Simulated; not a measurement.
**TeAs: biaxial against axial strain**

This session takes TeAs and sets out to strain the cell in the xy plane and along z independently.

Program: an electronic-structure code. Level of theory: DFT PBEsol, scalar-relativistic, plane waves, PAW. These are calculated values, not measurements.

## 1. The structure to begin with

The structure is cubic, space group Fm-3m (No. 225). Conventional cell: a = 5.935 Å, b = 5.935 Å, c = 5.935 Å, α = 90.00°, β = 90.00°, γ = 90.00°. Te (site symmetry m-3m) has 6 As at 2.97 Å in its first shell of neighbours. As (site symmetry m-3m) has 6 Te at 2.97 Å in its first shell of neighbours.

As a file:

```xyz
2
Lattice="0.0000 2.9677 2.9677 2.9677 0.0000 2.9677 2.9677 2.9677 0.0000" Properties=species:S:1:pos:R:3 pbc="T T T"
Te    2.9677    2.9677    2.9677
As    0.0000    0.0000    0.0000
```

It goes back to an entry of the Materials Project, which need not be the stable form.

The cell is taken as given, not relaxed at this level.

## 2. Zero of energy

Reference values: F = -11714.3769 eV; pressure -2.96 GPa; largest force 0.000 eV/Å; gap on the mesh none (metal). It was computed beforehand with the settings of the runs below.

## 3. Setting up biaxial against axial strain

The cell is strained by p along both x and y and by q along z, with fractional coordinates fixed.

## 4. p = -0.080, q = -0.080

The input, input.yaml:

```yaml
crystal:
  lattice:
    - [0.0, 2.73025364, 2.73025364]
    - [2.73025364, 0.0, 2.73025364]
    - [2.73025364, 2.73025364, 0.0]
  atoms:
    - { symbol: Te, position: [0.5, 0.5, 0.5] }
    - { symbol: As, position: [0.0, 0.0, 0.0] }
basis:
  ecutwfc: 420
kpoints:
  mp_grid: { grid: [14, 14, 14] }
hamiltonian:
  xc: pbesol
scf:
  occupations: { method: gaussian, width: 0.15 }
output:
  forces: true
  stress: true
  eigenvalues: true
```

Launch:

```bash
$ dft run input.yaml --threads 1 --pin off --max-ram 2560MiB --backend cpu --events-out ev --progress --plain --runs-dir out
```

The log of the run, shortened:

```text
Warning: RAYON_NUM_THREADS=1 ignored (pool sized by the plan → 1); use --threads N
[...]
Pseudopotentials: kind: paw
Pseudopotential: Te, paw, valence charge 16, recommended cutoff 420 eV (normal), Te.paw
Pseudopotential: As, paw, valence charge 15, recommended cutoff 420 eV (normal), As.paw
Functional definition: PBEsol
[...]
Crystal: 2 atoms, lattice volume = 40.704 Å³
Basis set: ecut = 420 eV, 821 PW (Γ), exchange–correlation on 54×54×54 points (8 copies of the dense FFT grid, shifted against one another)
Bands: 20, of which v1, the nominal top of the filled ones, is band 16 counted from 1 (15 counted from 0)
Symmetry: 48 space group operations
Space group: Fm-3m (ITA 225), of the structure as read, at distance tolerance 3.4e-5 Å
[...]
SCF iter   7: F=-11713.849800 eV  HF=-11713.849800 eV  |F-HF|=3.68e-9  |Δ(HF+E_count)|=   5.32e-8  Δρ=6.47e-6  dr2=1.69e-8  ethr=3.23e-10  ⟨swp⟩=6.9  Hψ=9746  notcnv=0
[...]
SCF converged after 7 iterations
Free energy (F): -11713.849800 eV
[...]
E sigma→0 (E₀):  -11713.845030 eV
Entropy (-TS):   -0.009538 eV (-4.769 meV/atom)
Fermi energy:    14.934108 eV
[...]
--- Forces (eV/Å), atoms counted from 1 ---
  atom   1  Te     0.00000000    -0.00000000     0.00000000
  atom   2  As    -0.00000000     0.00000000     0.00000000
[...]
--- Stress (GPa, compression-positive) ---
       23.036040       0.000000      -0.000000
        0.000000      23.036040      -0.000000
       -0.000000      -0.000000      23.036040
  P = ⅓ Tr σ = 23.0360 GPa (230.360 kbar)
--- Band table (eV; the first three rows and the last of 104) ---
[... band rows left out ...]
[...]
```

It took 3.2 s on 1 thread of Intel Xeon Platinum 8488C (Sapphire Rapids), shared host; peak memory 0.43 GiB.

## 5. Point p = -0.080, q = 0.000

Changes to input.yaml since step 4:

```diff
@@ -2,4 +2,4 @@
   lattice:
-    - [0.0, 2.73025364, 2.73025364]
-    - [2.73025364, 0.0, 2.73025364]
+    - [0.0, 2.73025364, 2.967667]
+    - [2.73025364, 0.0, 2.967667]
     - [2.73025364, 2.73025364, 0.0]
```

Launch:

```bash
$ dft run input.yaml --threads 1 --pin off --max-ram 2560MiB --backend cpu --events-out ev --progress --plain --runs-dir out
```

The log of the run, shortened:

```text
[...]
SCF converged after 7 iterations
Free energy (F): -11714.099890 eV
[...]
E sigma→0 (E₀):  -11714.094439 eV
Entropy (-TS):   -0.010903 eV (-5.452 meV/atom)
Fermi energy:    13.208984 eV
[...]
--- Forces (eV/Å), atoms counted from 1 ---
  atom   1  Te     0.00000000     0.00000000    -0.00000000
  atom   2  As     0.00000000     0.00000000     0.00000000
[...]
--- Stress (GPa, compression-positive) ---
       17.317879       0.000000       0.000000
        0.000000      17.317879       0.000000
        0.000000       0.000000       2.879285
  P = ⅓ Tr σ = 12.5050 GPa (125.050 kbar)
--- Band table (eV; the first three rows and the last of 244) ---
  k-point 0: bands = ["-24.5503", "-24.5402", "-24.5059", "-24.5059", "-24.5008", "-22.9808", "-22.9785", "-22.9535", "-22.9535", "-22.9450", "-2.5673", "7.1211", "9.6865", "9.6865", "11.1834", "14.1966", "16.8046", "16.8046", "17.1973", "18.1005"]
[...]
```

It took 7.9 s on 1 thread of Intel Xeon Platinum 8488C (Sapphire Rapids), shared host; peak memory 0.52 GiB.

## 6. p = -0.080, q = 0.080

Changes to input.yaml since step 5:

```diff
@@ -2,4 +2,4 @@
   lattice:
-    - [0.0, 2.73025364, 2.967667]
-    - [2.73025364, 0.0, 2.967667]
+    - [0.0, 2.73025364, 3.20508036]
+    - [2.73025364, 0.0, 3.20508036]
     - [2.73025364, 2.73025364, 0.0]
@@ -20 +20,5 @@
   eigenvalues: true
+  write_density: true
+  write_potential: true
+  elf: true
+  volumetric_format: npy
```

Launch:

```bash
$ dft run input.yaml --threads 1 --pin off --max-ram 2560MiB --backend cpu --events-out ev --progress --plain --runs-dir out
```

The log of the run, shortened:

```text
Warning: RAYON_NUM_THREADS=1 ignored (pool sized by the plan → 1); use --threads N
[...]
[... 4 set-up lines as earlier in the session ...]
[...]
Crystal: 2 atoms, lattice volume = 47.783 Å³
[...]
--- Stress (GPa, compression-positive) ---
       12.110484       0.000000       0.000000
        0.000000      12.110484       0.000000
        0.000000       0.000000      -4.042849
  P = ⅓ Tr σ = 6.7260 GPa (67.260 kbar)
--- Band table (eV; the first three rows and the last of 244) ---
  k-point 0: bands = ["-25.8725", "-25.8622", "-25.8001", "-25.8001", "-25.7884", "-24.3926", "-24.3897", "-24.3413", "-24.3413", "-24.3268", "-3.4357", "5.3928", "8.1181", "8.1181", "10.7359", "11.4832", "15.5409", "15.8520", "15.8520", "16.5188"]
[...]
```

Run time: 11 s. Hardware: 1 thread of Intel Xeon Platinum 8488C (Sapphire Rapids), shared host; peak memory 0.51 GiB.

Axes a, b and c in the maps are those of this run's conventional cell (a, b, c = 3.861, 3.861, 6.410 Å).

Density in a lattice plane of the grid's cell (edges 3.86 and 6.41 Å, at 0.000 of the third edge), which holds Te and As.

Ten even steps from '0' (0.03 e/Å³) to '9' (33.81 e/Å³):
```
42000000000002
00000000000000
00000000000000
00000000000000
00000000000000
00000000000000
00000000000000
10000000000000
32000000000002
53100000000013
32000000000002
10000000000000
00000000000000
00000000000000
00000000000000
00000000000000
00000000000000
00000000000000
42000000000002
95100000000015
```
Columns run along the first of these edges and rows up along the second, over one cell in 14 and 20 even steps from the bottom left corner. Atoms in the plane (fractional): Te at (0.00, 0.50), As at (0.00, 0.00).

ELF in the same plane.

Ten even steps from '0' (0.02) to '9' (0.69):
```
34786311136874
88986210126898
99974100014799
87641000001467
65421000001245
88753100013578
77876200026787
44677410147764
00467521257640
00266521256620
00467521257640
44677410147764
77876200026787
88753100013578
65421000001245
87641000001467
99974100014799
88986210126898
34786311136874
63687411147863
```
Columns run along the first of these edges and rows up along the second, over one cell in 14 and 20 even steps from the bottom left corner. Atoms in the plane (fractional): Te at (0.00, 0.50), As at (0.00, 0.00).

Both are smooth fields of the valence electrons: close to the nuclei they are not physical.

Outside the cores ELF peaks at 0.70 in the shell around As, 0.9 Å from As; 0.60 on the Te–As line, 1.2 Å from Te.

## 7. p = 0.000, q = -0.080

The input, input.yaml:

```yaml
crystal:
  lattice:
    - [0.0, 2.967667, 2.73025364]
    - [2.967667, 0.0, 2.73025364]
    - [2.967667, 2.967667, 0.0]
  atoms:
    - { symbol: Te, position: [0.5, 0.5, 0.5] }
    - { symbol: As, position: [0.0, 0.0, 0.0] }
basis:
  ecutwfc: 420
kpoints:
  mp_grid: { grid: [14, 14, 14] }
hamiltonian:
  xc: pbesol
scf:
  occupations: { method: gaussian, width: 0.15 }
output:
  forces: true
  stress: true
  eigenvalues: true
```

Launch:

```bash
$ dft run input.yaml --threads 1 --pin off --max-ram 2560MiB --backend cpu --events-out ev --progress --plain --runs-dir out
```

The log of the run, shortened:

```text
Warning: RAYON_NUM_THREADS=1 ignored (pool sized by the plan → 1); use --threads N
[...]
[... 4 set-up lines as earlier in the session ...]
[...]
Crystal: 2 atoms, lattice volume = 48.091 Å³
[...]
--- Stress (GPa, compression-positive) ---
       -0.851651       0.000000       0.000000
        0.000000      -0.851651       0.000000
        0.000000       0.000000      13.631084
  P = ⅓ Tr σ = 3.9759 GPa (39.759 kbar)
--- Band table (eV; the first three rows and the last of 244) ---
  k-point 0: bands = ["-25.9047", "-25.8874", "-25.8874", "-25.8609", "-25.8604", "-24.4343", "-24.4269", "-24.4269", "-24.4029", "-24.4024", "-3.3064", "5.1128", "7.9280", "9.3938", "9.3938", "13.3393", "13.3393", "15.9693", "16.2171", "16.2171"]
[...]
```

Run time: 8.2 s. Hardware: 1 thread of Intel Xeon Platinum 8488C (Sapphire Rapids), shared host; peak memory 0.53 GiB.

## 8. Point p = 0.000, q = 0.080

Changes to input.yaml since step 7:

```diff
@@ -2,4 +2,4 @@
   lattice:
-    - [0.0, 2.967667, 2.73025364]
-    - [2.967667, 0.0, 2.73025364]
+    - [0.0, 2.967667, 3.20508036]
+    - [2.967667, 0.0, 3.20508036]
     - [2.967667, 2.967667, 0.0]
```

Launch:

```bash
$ dft run input.yaml --threads 1 --pin off --max-ram 2560MiB --backend cpu --events-out ev --progress --plain --runs-dir out
```

The log of the run, shortened:

```text
[...]
SCF converged after 6 iterations
Free energy (F): -11714.202835 eV
[...]
E sigma→0 (E₀):  -11714.196185 eV
Entropy (-TS):   -0.013301 eV (-6.651 meV/atom)
Fermi energy:    8.991045 eV
[...]
--- Forces (eV/Å), atoms counted from 1 ---
  atom   1  Te     0.00000000     0.00000000    -0.00000000
  atom   2  As    -0.00000000     0.00000000     0.00000000
[...]
--- Stress (GPa, compression-positive) ---
       -4.431060       0.000000       0.000000
        0.000000      -4.431060      -0.000000
        0.000000       0.000000      -9.359829
  P = ⅓ Tr σ = -6.0740 GPa (-60.740 kbar)
--- Band table (eV; the first three rows and the last of 244) ---
  k-point 0: bands = ["-28.2371", "-28.2358", "-28.2156", "-28.2156", "-28.2061", "-26.9799", "-26.9789", "-26.9639", "-26.9639", "-26.9579", "-4.6095", "1.7087", "6.3244", "6.3244", "7.4634", "10.0003", "11.8289", "11.8289", "13.7495", "14.4645"]
[...]
```

Run time: 9 s. Hardware: 1 thread of Intel Xeon Platinum 8488C (Sapphire Rapids), shared host; peak memory 0.57 GiB.

## 9. p = 0.080, q = -0.080

Changes to input.yaml since step 8:

```diff
@@ -2,5 +2,5 @@
   lattice:
-    - [0.0, 2.967667, 3.20508036]
-    - [2.967667, 0.0, 3.20508036]
-    - [2.967667, 2.967667, 0.0]
+    - [0.0, 3.20508036, 2.73025364]
+    - [3.20508036, 0.0, 2.73025364]
+    - [3.20508036, 3.20508036, 0.0]
   atoms:
```

Launch:

```bash
$ dft run input.yaml --threads 1 --pin off --max-ram 2560MiB --backend cpu --events-out ev --progress --plain --runs-dir out
```

The log of the run, shortened:

```text
[...]
SCF converged after 6 iterations
Free energy (F): -11713.984306 eV
[...]
E sigma→0 (E₀):  -11713.978135 eV
Entropy (-TS):   -0.012343 eV (-6.172 meV/atom)
Fermi energy:    9.042578 eV
[...]
--- Forces (eV/Å), atoms counted from 1 ---
  atom   1  Te     0.00000000     0.00000000     0.00000000
  atom   2  As     0.00000000     0.00000000     0.00000000
[...]
--- Stress (GPa, compression-positive) ---
       -9.090965       0.000000       0.000000
        0.000000      -9.090965       0.000000
        0.000000       0.000000       7.461956
  P = ⅓ Tr σ = -3.5733 GPa (-35.733 kbar)
--- Band table (eV; the first three rows and the last of 244) ---
  k-point 0: bands = ["-28.1952", "-28.1702", "-28.1702", "-28.1322", "-28.1284", "-26.9530", "-26.9386", "-26.9386", "-26.8960", "-26.8948", "-4.7419", "1.9731", "5.0902", "7.6586", "7.6586", "9.8994", "9.8994", "13.9339", "13.9339", "14.3652"]
[...]
```

Wall time 9.9 s (1 thread of Intel Xeon Platinum 8488C (Sapphire Rapids), shared host); peak memory 0.56 GiB.

## 10. Point p = 0.080, q = 0.000

Changes to input.yaml since step 9:

```diff
@@ -2,4 +2,4 @@
   lattice:
-    - [0.0, 3.20508036, 2.73025364]
-    - [3.20508036, 0.0, 2.73025364]
+    - [0.0, 3.20508036, 2.967667]
+    - [3.20508036, 0.0, 2.967667]
     - [3.20508036, 3.20508036, 0.0]
```

Launch:

```bash
$ dft run input.yaml --threads 1 --pin off --max-ram 2560MiB --backend cpu --events-out ev --progress --plain --runs-dir out
```

The log of the run, shortened:

```text
[...]
SCF converged after 6 iterations
Free energy (F): -11713.984296 eV
[...]
E sigma→0 (E₀):  -11713.977728 eV
Entropy (-TS):   -0.013136 eV (-6.568 meV/atom)
Fermi energy:    7.876150 eV
[...]
--- Forces (eV/Å), atoms counted from 1 ---
  atom   1  Te     0.00000000     0.00000000     0.00000000
  atom   2  As     0.00000000     0.00000000     0.00000000
[...]
--- Stress (GPa, compression-positive) ---
      -10.047673       0.000000       0.000000
        0.000000     -10.047673       0.000000
        0.000000       0.000000      -5.566898
  P = ⅓ Tr σ = -8.5541 GPa (-85.541 kbar)
--- Band table (eV; the first three rows and the last of 244) ---
  k-point 0: bands = ["-29.2428", "-29.2380", "-29.2380", "-29.2195", "-29.2151", "-28.0962", "-28.0921", "-28.0921", "-28.0772", "-28.0757", "-5.1953", "0.2800", "5.0158", "6.1430", "6.1430", "9.3106", "9.3106", "11.1491", "13.0392", "13.0392"]
[...]
```

It took 9.5 s on 1 thread of Intel Xeon Platinum 8488C (Sapphire Rapids), shared host; peak memory 0.57 GiB.

## 11. At p = 0.080, q = 0.080

Changes to input.yaml since step 10:

```diff
@@ -2,4 +2,4 @@
   lattice:
-    - [0.0, 3.20508036, 2.967667]
-    - [3.20508036, 0.0, 2.967667]
+    - [0.0, 3.20508036, 3.20508036]
+    - [3.20508036, 0.0, 3.20508036]
     - [3.20508036, 3.20508036, 0.0]
@@ -20 +20,5 @@
   eigenvalues: true
+  write_density: true
+  write_potential: true
+  elf: true
+  volumetric_format: npy
```

Launch:

```bash
$ dft run input.yaml --threads 1 --pin off --max-ram 2560MiB --backend cpu --events-out ev --progress --plain --runs-dir out
```

The log of the run, shortened:

```text
[...]
SCF converged after 6 iterations
Free energy (F): -11713.726079 eV
[...]
E sigma→0 (E₀):  -11713.717832 eV
Entropy (-TS):   -0.016494 eV (-8.247 meV/atom)
Fermi energy:    6.838401 eV
[...]
--- Forces (eV/Å), atoms counted from 1 ---
  atom   1  Te     0.00000000     0.00000000     0.00000000
  atom   2  As    -0.00000000     0.00000000    -0.00000000
[...]
--- Stress (GPa, compression-positive) ---
      -10.457227       0.000000       0.000000
        0.000000     -10.457227       0.000000
        0.000000      -0.000000     -10.457227
  P = ⅓ Tr σ = -10.4572 GPa (-104.572 kbar)
--- Band table (eV; the first three rows and the last of 104) ---
  k-point 0: bands = ["-30.1623", "-30.1623", "-30.1623", "-30.1577", "-30.1577", "-29.1284", "-29.1284", "-29.1284", "-29.1268", "-29.1268", "-5.7043", "-1.0682", "4.8963", "4.8963", "4.8963", "8.6977", "8.6977", "8.6977", "12.3335", "12.3335"]
[...]
```

Wall time 6.2 s (1 thread of Intel Xeon Platinum 8488C (Sapphire Rapids), shared host); peak memory 0.47 GiB.

The maps below are laid out on this run's own conventional cell (a, b, c = 6.410, 6.410, 6.410 Å).

Density in a lattice plane of the grid's cell (edges 6.41 and 6.41 Å, at 0.000 of the third edge), which holds Te and As.

Ten even steps from '0' (0.04 e/Å³) to '9' (33.78 e/Å³):
```
430000000012321000000003
000000000000000000000000
000000000000000000000000
000000000000000000000000
000000000000000000000000
000000000000000000000000
000000000000000000000000
000000000000000000000000
321000000003430000000012
531000000016961000000013
321000000003430000000012
000000000000000000000000
000000000000000000000000
000000000000000000000000
000000000000000000000000
000000000000000000000000
000000000000000000000000
000000000000000000000000
430000000012321000000003
961000000013531000000016
```
Columns run along the first of these edges and rows up along the second, over one cell in 24 and 20 even steps from the bottom left corner. Atoms in the plane (fractional): Te at (0.00, 0.50), Te at (0.50, 0.00), As at (0.00, 0.00), As at (0.50, 0.50).

ELF in the same plane.

Ten even steps from ' ' (0.04) to '@' (0.67):
```
--++%%@@@@##**%%%%##--      --##%%%%**##@@@@%%++
%%@@@@@@%%++==##%%##**==--==**##%%##==++%%@@@@@@
@@@@@@%%++--::==##%%%%######%%%%##==::--++%%@@@@
%%##**==::..  ::==**%%%%%%%%%%**==::  ..::==**##
****++--..      ..--++******++--..      ..--++**
%%%%%%**==::  ..::==**##%%##**==::..  ::==**%%%%
####%%%%##==::--++%%@@@@@@@@@@%%++--::==##%%%%##
--==**##%%##==++%%@@@@@@%%@@@@@@%%++==##%%##**==
    --##%%%%**##@@@@%%++--++%%@@@@##**%%%%##--  
::  ::**%%%%**##@@@@**--##--**@@@@##**%%%%**::  
    --##%%%%**##@@@@%%++--++%%@@@@##**%%%%##--  
--==**##%%##==++%%@@@@@@%%@@@@@@%%++==##%%##**==
####%%%%##==::--++%%@@@@@@@@@@%%++--::==##%%%%##
%%%%%%**==::  ..::==**##%%##**==::..  ::==**%%%%
****++--..      ..--++******++--..      ..--++**
%%##**==::..  ::==**%%%%%%%%%%**==::  ..::==**##
@@@@@@%%++--::==##%%%%######%%%%##==::--++%%@@@@
%%@@@@@@%%++==##%%##**==--==**##%%##==++%%@@@@@@
--++%%@@@@##**%%%%##--      --##%%%%**##@@@@%%++
##--**@@@@##**%%%%**::  ::  ::**%%%%**##@@@@**--
```
Columns run along the first of these edges and rows up along the second, over one cell in 24 and 20 even steps from the bottom left corner. Atoms in the plane (fractional): Te at (0.00, 0.50), Te at (0.50, 0.00), As at (0.00, 0.00), As at (0.50, 0.50).

Both are smooth fields of the valence electrons: close to the nuclei they are not physical.

Outside the cores ELF peaks at 0.67 in the shell around As, 0.8 Å from As; 0.61 on the Te–As line, 1.2 Å from Te; 0.60 beside Te, off the lines to its neighbours, 1.3 Å from Te.

## 12. At p = -0.080, q = -0.040

The input, input.yaml:

```yaml
crystal:
  lattice:
    - [0.0, 2.73025364, 2.84896032]
    - [2.73025364, 0.0, 2.84896032]
    - [2.73025364, 2.73025364, 0.0]
  atoms:
    - { symbol: Te, position: [0.5, 0.5, 0.5] }
    - { symbol: As, position: [0.0, 0.0, 0.0] }
basis:
  ecutwfc: 420
kpoints:
  mp_grid: { grid: [14, 14, 14] }
hamiltonian:
  xc: pbesol
scf:
  occupations: { method: gaussian, width: 0.15 }
output:
  forces: true
  stress: true
  eigenvalues: true
```

Launch:

```bash
$ dft run input.yaml --threads 1 --pin off --max-ram 2560MiB --backend cpu --events-out ev --progress --plain --runs-dir out
```

The log of the run, shortened:

```text
[...]
SCF converged after 7 iterations
Free energy (F): -11714.029772 eV
[...]
E sigma→0 (E₀):  -11714.024866 eV
Entropy (-TS):   -0.009811 eV (-4.906 meV/atom)
Fermi energy:    14.008144 eV
[...]
--- Forces (eV/Å), atoms counted from 1 ---
  atom   1  Te     0.00000000     0.00000000    -0.00000000
  atom   2  As     0.00000000     0.00000000    -0.00000000
[...]
--- Stress (GPa, compression-positive) ---
       20.223365       0.000000       0.000000
        0.000000      20.223365       0.000000
        0.000000       0.000000      10.254383
  P = ⅓ Tr σ = 16.9004 GPa (169.004 kbar)
--- Band table (eV; the first three rows and the last of 244) ---
  k-point 0: bands = ["-23.8235", "-23.8129", "-23.7960", "-23.7948", "-23.7948", "-22.2081", "-22.2062", "-22.1941", "-22.1941", "-22.1891", "-2.1371", "8.1306", "10.5822", "10.5822", "11.3749", "15.8600", "17.2834", "17.2834", "18.1426", "18.6078"]
[...]
```

It took 7.4 s on 1 thread of Intel Xeon Platinum 8488C (Sapphire Rapids), shared host; peak memory 0.51 GiB.

## 13. At p = -0.080, q = 0.040

Changes to input.yaml since step 12:

```diff
@@ -2,4 +2,4 @@
   lattice:
-    - [0.0, 2.73025364, 2.84896032]
-    - [2.73025364, 0.0, 2.84896032]
+    - [0.0, 2.73025364, 3.08637368]
+    - [2.73025364, 0.0, 3.08637368]
     - [2.73025364, 2.73025364, 0.0]
```

Launch:

```bash
$ dft run input.yaml --threads 1 --pin off --max-ram 2560MiB --backend cpu --events-out ev --progress --plain --runs-dir out
```

The log of the run, shortened:

```text
[...]
SCF converged after 7 iterations
Free energy (F): -11714.100984 eV
[...]
E sigma→0 (E₀):  -11714.095509 eV
Entropy (-TS):   -0.010951 eV (-5.476 meV/atom)
Fermi energy:    12.409587 eV
[...]
--- Forces (eV/Å), atoms counted from 1 ---
  atom   1  Te     0.00000000    -0.00000000    -0.00000000
  atom   2  As     0.00000000     0.00000000    -0.00000000
[...]
--- Stress (GPa, compression-positive) ---
       14.865596       0.000000      -0.000000
        0.000000      14.865596      -0.000000
       -0.000000      -0.000000      -2.313570
  P = ⅓ Tr σ = 9.1392 GPa (91.392 kbar)
--- Band table (eV; the first three rows and the last of 244) ---
  k-point 0: bands = ["-25.2330", "-25.2229", "-25.1751", "-25.1751", "-25.1663", "-23.7102", "-23.7076", "-23.6724", "-23.6724", "-23.6613", "-3.0016", "6.2119", "8.8686", "8.8686", "10.9776", "12.7371", "16.3262", "16.3262", "16.3345", "17.6435"]
[...]
```

It took 8.7 s on 1 thread of Intel Xeon Platinum 8488C (Sapphire Rapids), shared host; peak memory 0.54 GiB.

(Continued in part 2 of 2.)
